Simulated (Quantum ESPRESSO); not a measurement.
# SrMg3 (P-6m2) in Quantum ESPRESSO: reference runs

Reference runs on SrMg3: the cell as given and a disturbed copy.

All numbers are computed with Quantum ESPRESSO 7.5; they aren't measurements. Logs are shortened: lines on timing, memory, paths and dates and some standing lists are left out, and cuts for length are marked.

## (1) The structure

It takes space group P-6m2 (No. 187, hexagonal). Conventional cell: a = 3.569 Å, b = 3.569 Å, c = 10.942 Å, α = 90.00°, β = 90.00°, γ = 120.00°. Around Sr (site symmetry -6m2) lie 6 Sr at 3.57 Å and 6 Mg at 3.62 Å. Mg (site symmetry 3m) is surrounded by 9 Mg at 3.24 to 3.57 Å and 3 Sr at 3.62 Å. Mg (site symmetry -6m2) is surrounded by 12 Mg at 3.24 to 3.57 Å.

The cell comes from a database or a generator and needn't be the stable form of this composition.

## (2) Single point, PBE

File pw.in:

```
&CONTROL
  calculation = 'scf'
  prefix = 'pwscf'
  outdir = './tmp'
  pseudo_dir = './pseudo'
  tprnfor = .true.
  tstress = .true.
  disk_io = 'low'
/
&SYSTEM
  ibrav = 0
  nat = 4
  ntyp = 2
  ecutwfc = 55
  ecutrho = 440
  nbnd = 14
  occupations = 'smearing'
  smearing = 'fd'
  degauss = 0.00367493
/
&ELECTRONS
  conv_thr = 8d-10
  electron_maxstep = 120
  mixing_beta = 0.5
/
ATOMIC_SPECIES
Sr    87.6200 Sr_pbe_v1.uspp.F.UPF
Mg    24.3050 Mg.pbe-n-kjpaw_psl.0.3.0.UPF
CELL_PARAMETERS angstrom
   3.5686817661    0.0000000000    0.0000000000
  -1.7843408831    3.0905690675    0.0000000000
   0.0000000000    0.0000000000   10.9423930000
ATOMIC_POSITIONS crystal
Sr     0.6666666667    0.3333333333    0.5000000000
Mg     0.0000000000    0.0000000000    0.7718200000
Mg     0.0000000000    0.0000000000    0.2281800000
Mg     0.6666666667    0.3333333333    0.0000000000
K_POINTS automatic
9 9 3 0 0 0
```

File pp_density.in:

```
&INPUTPP
  prefix = 'pwscf'
  outdir = './tmp'
  filplot = 'density.dat'
  plot_num = 0
/
&PLOT
  nfile = 1
  filepp(1) = 'density.dat'
  iflag = 3
  output_format = 6
  fileout = 'density.cube'
/
```

File pp_potential.in:

```
&INPUTPP
  prefix = 'pwscf'
  outdir = './tmp'
  filplot = 'potential.dat'
  plot_num = 11
/
&PLOT
  nfile = 1
  filepp(1) = 'potential.dat'
  iflag = 3
  output_format = 6
  fileout = 'potential.cube'
/
```

Potentials or basis: SSSP 1.3 efficiency PBE.

The run is started by

```console
$ OMP_NUM_THREADS=1 pw.x -in pw.in > pw.out
$ OMP_NUM_THREADS=1 pp.x -in pp_density.in > pp_density.out
$ OMP_NUM_THREADS=1 pp.x -in pp_potential.in > pp_potential.out
```

pw.out:

```text
This program is part of the open-source Quantum ESPRESSO suite
     for quantum simulation of materials; please cite
         "P. Giannozzi et al., J. Phys.:Condens. Matter 21 395502 (2009);
         "P. Giannozzi et al., J. Phys.:Condens. Matter 29 465901 (2017);
         "P. Giannozzi et al., J. Chem. Phys. 152 154105 (2020);
     in publications or presentations arising from this work. More details at

     file Mg.pbe-n-kjpaw_psl.0.3.0.UPF: wavefunction(s)  3S renormalized
     Message from routine setup:
     using ibrav=0 with symmetry is DISCOURAGED, use correct ibrav instead

     G-vector sticks info
     --------------------
     sticks:   dense  smooth     PW     G-vecs:    dense   smooth      PW
     Sum        1381     685    199               126967    44869    7163

     Using Slab Decomposition

     bravais-lattice index     =            0
     lattice parameter (alat)  =       6.7438  a.u.
     unit-cell volume          =     814.4327 (a.u.)^3
     number of atoms/cell      =            4
     number of atomic types    =            2
     number of electrons       =        16.00
     number of Kohn-Sham states=           14
     kinetic-energy cutoff     =      55.0000  Ry
     charge density cutoff     =     440.0000  Ry
     scf convergence threshold =      8.0E-10
     mixing beta               =       0.5000
     number of iterations used =            8  plain     mixing
     Exchange-correlation= SLA  PW   PBX  PBC
                           (   1   4   3   4   0   0   0)

     celldm(1)=   6.743831  celldm(2)=   0.000000  celldm(3)=   0.000000
     celldm(4)=   0.000000  celldm(5)=   0.000000  celldm(6)=   0.000000

     crystal axes: (cart. coord. in units of alat)
               a(1) = (   1.000000   0.000000   0.000000 )
               a(2) = (  -0.500000   0.866025   0.000000 )
               a(3) = (   0.000000   0.000000   3.066228 )

     reciprocal axes: (cart. coord. in units 2 pi/alat)
               b(1) = (  1.000000  0.577350 -0.000000 )
               b(2) = (  0.000000  1.154701  0.000000 )
               b(3) = (  0.000000 -0.000000  0.326134 )

     PseudoPot. # 1 for Sr read from file:
     Sr_pbe_v1.uspp.F.UPF
     Pseudo is Ultrasoft + core correction, Zval = 10.0
     Generated by new atomic code, or converted to UPF format
     Using radial grid of  883 points,  6 beta functions with:
                l(1) =   0
                l(2) =   0
                l(3) =   1
                l(4) =   1
                l(5) =   2
                l(6) =   2
     Q(r) pseudized with  6 coefficients,  rinner =    1.400   1.400   1.400
                                                       1.400   1.400

     PseudoPot. # 2 for Mg read from file:
     Mg.pbe-n-kjpaw_psl.0.3.0.UPF
     Pseudo is Projector augmented-wave + core cor, Zval =  2.0
     Generated using "atomic" code by A. Dal Corso  v.5.0.99 svn rev. 10869
     Shape of augmentation charge: PSQ
     Using radial grid of 1129 points,  4 beta functions with:
                l(1) =   0
                l(2) =   0
                l(3) =   1
                l(4) =   1
     Q(r) pseudized with 0 coefficients

     atomic species   valence    mass     pseudopotential
     Sr               10.00    87.62000     Sr( 1.00)
     Mg                2.00    24.30500     Mg( 1.00)

     12 Sym. Ops. (no inversion) found

   Cartesian axes

     site n.     atom                  positions (alat units)
         1        Sr     tau(   1) = (   0.5000000   0.2886751   1.5331141  )
         2        Mg     tau(   2) = (   0.0000000   0.0000000   2.3665763  )
         3        Mg     tau(   3) = (   0.0000000   0.0000000   0.6996520  )
         4        Mg     tau(   4) = (   0.5000000   0.2886751   0.0000000  )

     number of k points=    24  Fermi-Dirac smearing, width (Ry)=  0.0037
                       cart. coord. in units 2pi/alat
        k(    1) = (   0.0000000   0.0000000   0.0000000), wk =   0.0082305
        k(    2) = (   0.0000000   0.0000000   0.1087112), wk =   0.0164609
        k(    3) = (   0.0000000   0.1283001   0.0000000), wk =   0.0493827
        k(    4) = (   0.0000000   0.1283001   0.1087112), wk =   0.0987654
        k(    5) = (   0.0000000   0.2566001   0.0000000), wk =   0.0493827
        k(    6) = (   0.0000000   0.2566001   0.1087112), wk =   0.0987654
[... 16 lines left out ...]
        k(   23) = (   0.3333333   0.5773503   0.0000000), wk =   0.0164609
        k(   24) = (   0.3333333   0.5773503   0.1087112), wk =   0.0329218

     Dense  grid:   126967 G-vectors     FFT dimensions: (  45,  45, 144)

     Smooth grid:    44869 G-vectors     FFT dimensions: (  32,  32, 100)

     Initial potential from superposition of free atoms

     starting charge      15.9636, renormalised to      16.0000

     negative rho (up, down):  6.372E-02 0.000E+00
     Starting wfcs are   25 randomized atomic wfcs

     Self-consistent Calculation

     iteration #  1     ecut=    55.00 Ry     beta= 0.50
     Davidson diagonalization with overlap
     ethr =  1.00E-02,  avg # of iterations =  3.0

     negative rho (up, down):  6.437E-02 0.000E+00

     total energy              =    -170.81063870 Ry
     estimated scf accuracy    <       0.24031914 Ry

     iteration #  2     ecut=    55.00 Ry     beta= 0.50
     Davidson diagonalization with overlap
     ethr =  1.50E-03,  avg # of iterations =  4.6
[... 78 lines left out ...]
     iteration # 11     ecut=    55.00 Ry     beta= 0.50
     Davidson diagonalization with overlap
     ethr =  1.29E-10,  avg # of iterations =  1.6

     negative rho (up, down):  6.567E-02 0.000E+00

     End of self-consistent calculation

          k = 0.0000 0.0000 0.0000 (  5551 PWs)   bands (ev):

   -31.6274 -13.6417 -13.3143 -13.3143  -1.5778  -0.2092   0.5318   3.4055
     3.8558   7.2347   7.4077   7.4077   9.7844   9.9976

          k = 0.0000 0.0000 0.1087 (  5557 PWs)   bands (ev):

   -31.6274 -13.6417 -13.3143 -13.3143  -1.5043  -0.5818   1.2318   2.3780
     4.6323   7.0539   7.4077   7.4077   9.7827  10.0136
[... 103 lines left out ...]
   -31.5203 -13.8930 -13.8892 -13.4757   3.3797   3.4490   3.8225   4.0444
     4.3148   4.5929   4.7772   5.3465   6.0476   6.5580

          k = 0.3333 0.5774 0.1087 (  5652 PWs)   bands (ev):

   -31.5203 -13.8930 -13.8892 -13.4757   3.3320   3.5411   3.7557   4.1714
     4.2973   4.4610   4.7575   5.3499   6.2677   6.4736

     the Fermi energy is     4.2434 ev

!    total energy              =    -170.94807552 Ry
     estimated scf accuracy    <          2.5E-10 Ry
     smearing contrib. (-TS)   =      -0.00190805 Ry
     internal energy E=F+TS    =    -170.94616747 Ry

     The total energy is F=E-TS. E is the sum of the following terms:
     one-electron contribution =     -53.97422240 Ry
     hartree contribution      =      30.21498713 Ry
     xc contribution           =     -22.90368045 Ry
     ewald contribution        =     -30.41897609 Ry
     one-center paw contrib.   =     -93.86427566 Ry

     convergence has been achieved in  11 iterations

     negative rho (up, down):  6.567E-02 0.000E+00

     Forces acting on atoms (cartesian axes, Ry/au):

     atom    1 type  1   force =     0.00000000    0.00000000    0.00000000
     atom    2 type  2   force =     0.00000000    0.00000000    0.00279025
     atom    3 type  2   force =     0.00000000    0.00000000   -0.00279025
     atom    4 type  2   force =     0.00000000    0.00000000    0.00000000

     Total force =     0.003946     Total SCF correction =     0.000007

     Computing stress (Cartesian axis) and pressure

     negative rho (up, down):  6.567E-02 0.000E+00
          total   stress  (Ry/bohr**3)                   (kbar)     P=       -0.21
   0.00001393   0.00000000   0.00000000            2.05        0.00        0.00
   0.00000000   0.00001393   0.00000000            0.00        2.05        0.00
  -0.00000000  -0.00000000  -0.00003214           -0.00       -0.00       -4.73

=------------------------------------------------------------------------------=
   JOB DONE.
=------------------------------------------------------------------------------=
```

pp_density.out:

```text
This program is part of the open-source Quantum ESPRESSO suite
     for quantum simulation of materials; please cite
         "P. Giannozzi et al., J. Phys.:Condens. Matter 21 395502 (2009);
         "P. Giannozzi et al., J. Phys.:Condens. Matter 29 465901 (2017);
         "P. Giannozzi et al., J. Chem. Phys. 152 154105 (2020);
     in publications or presentations arising from this work. More details at

     file Mg.pbe-n-kjpaw_psl.0.3.0.UPF: wavefunction(s)  3S renormalized

     IMPORTANT: XC functional enforced from input :
     Exchange-correlation= PBE
                           (   1   4   3   4   0   0   0)
     Any further DFT definition will be discarded
     Please, verify this is what you really want

     G-vector sticks info
     --------------------
     sticks:   dense  smooth     PW     G-vecs:    dense   smooth      PW
     Sum        1381     685    199               126967    44869    7163

     Using Slab Decomposition

     negative rho (up, down):  6.567E-02 0.000E+00

     Calling punch_plot, plot_num =   0
     Writing data to file  density.dat
     Reading data from file  density.dat

     Writing data to be plotted to file density.cube
     Plot Type: 3D                     Output format: Gaussian cube

=------------------------------------------------------------------------------=
   JOB DONE.
=------------------------------------------------------------------------------=
```

pp_potential.out:

```text
This program is part of the open-source Quantum ESPRESSO suite
     for quantum simulation of materials; please cite
         "P. Giannozzi et al., J. Phys.:Condens. Matter 21 395502 (2009);
         "P. Giannozzi et al., J. Phys.:Condens. Matter 29 465901 (2017);
         "P. Giannozzi et al., J. Chem. Phys. 152 154105 (2020);
     in publications or presentations arising from this work. More details at

     file Mg.pbe-n-kjpaw_psl.0.3.0.UPF: wavefunction(s)  3S renormalized

     IMPORTANT: XC functional enforced from input :
     Exchange-correlation= PBE
                           (   1   4   3   4   0   0   0)
     Any further DFT definition will be discarded
     Please, verify this is what you really want

     G-vector sticks info
     --------------------
     sticks:   dense  smooth     PW     G-vecs:    dense   smooth      PW
     Sum        1381     685    199               126967    44869    7163

     Using Slab Decomposition

     negative rho (up, down):  6.567E-02 0.000E+00

     Calling punch_plot, plot_num =  11
     Writing data to file  potential.dat
     Reading data from file  potential.dat

     Writing data to be plotted to file potential.cube
     Plot Type: 3D                     Output format: Gaussian cube

=------------------------------------------------------------------------------=
   JOB DONE.
=------------------------------------------------------------------------------=
```

Wall time 44 s (1 thread of Intel Xeon Platinum 8488C (Sapphire Rapids), shared host); peak memory 0.51 GiB.

Results:

* Free energy: -2325.8671 eV
* Pressure: 0.0 GPa
* Largest force: 0.072 eV/Å
* Band gap on the k mesh: none (metal or under the smearing width)

Forces in eV/Å, atoms in the order of the input:
```
Sr   0.000  0.000  0.000
Mg   0.000  0.000  0.072
Mg   0.000  0.000 -0.072
Mg   0.000  0.000  0.000
```

Stress tensor (GPa, compression positive):
```
 0.20  0.00  0.00
 0.00  0.20  0.00
 0.00  0.00 -0.47
```

[end of part 1 of 2]
